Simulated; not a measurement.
# LiCl: testing the settings of Wannier runs

Aim: run 1 Wannier input for LiCl as typed, and read from each log whether it ends well.

The COD entry's cell or inner coordinates are ideal or old and differ from later refinements, so a difference from it is no clean test against experiment.

Program: an electronic-structure code. Level of theory: plane waves, PAW; settings as the input shows. These are calculated values, not measurements.

## Step 1: The starting structure

The structure is cubic, space group Fm-3m (No. 225). Conventional cell: a = 5.112 Å, b = 5.112 Å, c = 5.112 Å, α = 90.00°, β = 90.00°, γ = 90.00°. Around Li (site symmetry m-3m) lie 6 Cl at 2.56 Å. Cl (site symmetry m-3m) has 6 Li at 2.56 Å in its first shell of neighbours.

Structure file:

```cif
data_structure
_symmetry_space_group_name_H-M 'Fm-3m'
_symmetry_Int_Tables_number 225
_cell_length_a 5.1121
_cell_length_b 5.1121
_cell_length_c 5.1121
_cell_angle_alpha 90.000
_cell_angle_beta 90.000
_cell_angle_gamma 90.000
_cell_volume 133.59
loop_
_atom_site_label
_atom_site_type_symbol
_atom_site_symmetry_multiplicity
_atom_site_Wyckoff_symbol
_atom_site_fract_x
_atom_site_fract_y
_atom_site_fract_z
_atom_site_occupancy
Li1 Li 4 a 0.00000 0.00000 0.00000 1
Cl1 Cl 4 b 0.50000 0.00000 0.00000 1
```

Cell and atoms come from an earlier r2SCAN relaxation.

## Step 2: Run 1

input.yaml reads:

```yaml
crystal:
  lattice:
    - [0.0, 2.5560252063, 2.5560252063]
    - [2.5560252063, 0.0, 2.5560252063]
    - [2.5560252063, 2.5560252063, 0.0]
  atoms:
    - { symbol: Li, position: [0.0, 0.0, 0.0] }
    - { symbol: Cl, position: [0.5, 0.5, 0.5] }
kpoints:
  mp_grid: { grid: [6, 6, 6] }
  band_path:
    path:
      - [[0.0, 0.0, 0.0], [0.5, -4.989916800643e-34, 0.5], [0.625, 0.25, 0.625]]
      - [[0.375, 0.375, 0.75], [0.0, 0.0, 0.0], [0.5, 0.5, 0.5], [0.5, 0.25, 0.75], [0.5, -4.989916800643e-34, 0.5]]
    npoints: 10
hamiltonian:
  xc: pbe
scf:
  occupations: { method: fixed }
  n_extra_bands: 6
output:
  forces: false
  stress: false
  eigenvalues: true
  wannier:
    kmesh: [6, 6, 6]
    projections: [{ species: Cl, l: p, shell: 3 }]
    minimise: true
    write_hr: true
    conv_tol: 1.0e-08
    max_iter: 1000
    disentanglement: { window: [14.18, -6.21] }
```

Launch:

```
dft run input.yaml --threads 4 --pin off --max-ram 3686MiB --backend cpu --events-out ev --progress --plain --runs-dir out
```

What it wrote:

```text
Error: invalid value for `output.wannier.disentanglement.window`: [14.18, -6.21] eV must be finite with min < max
```

Run time: 0.05 s. Hardware: 4 threads of Arm Neoverse V1, shared host; peak memory 0.071 GiB.

Diagnosis: The program refused the input. The outer window runs backwards. Fix: put the lower energy first.

## Step 3: Summary

| run | settings | ended | fault | time |
| --- | --- | --- | --- | --- |
| 1 | PBE, 3 functions, 6×6×6, window 14.18 to -6.21 eV | refused | the outer window runs backwards | 0.05 s |

**Reading.** 1 refused. No run passed without a fault or warning, so no result is quoted.
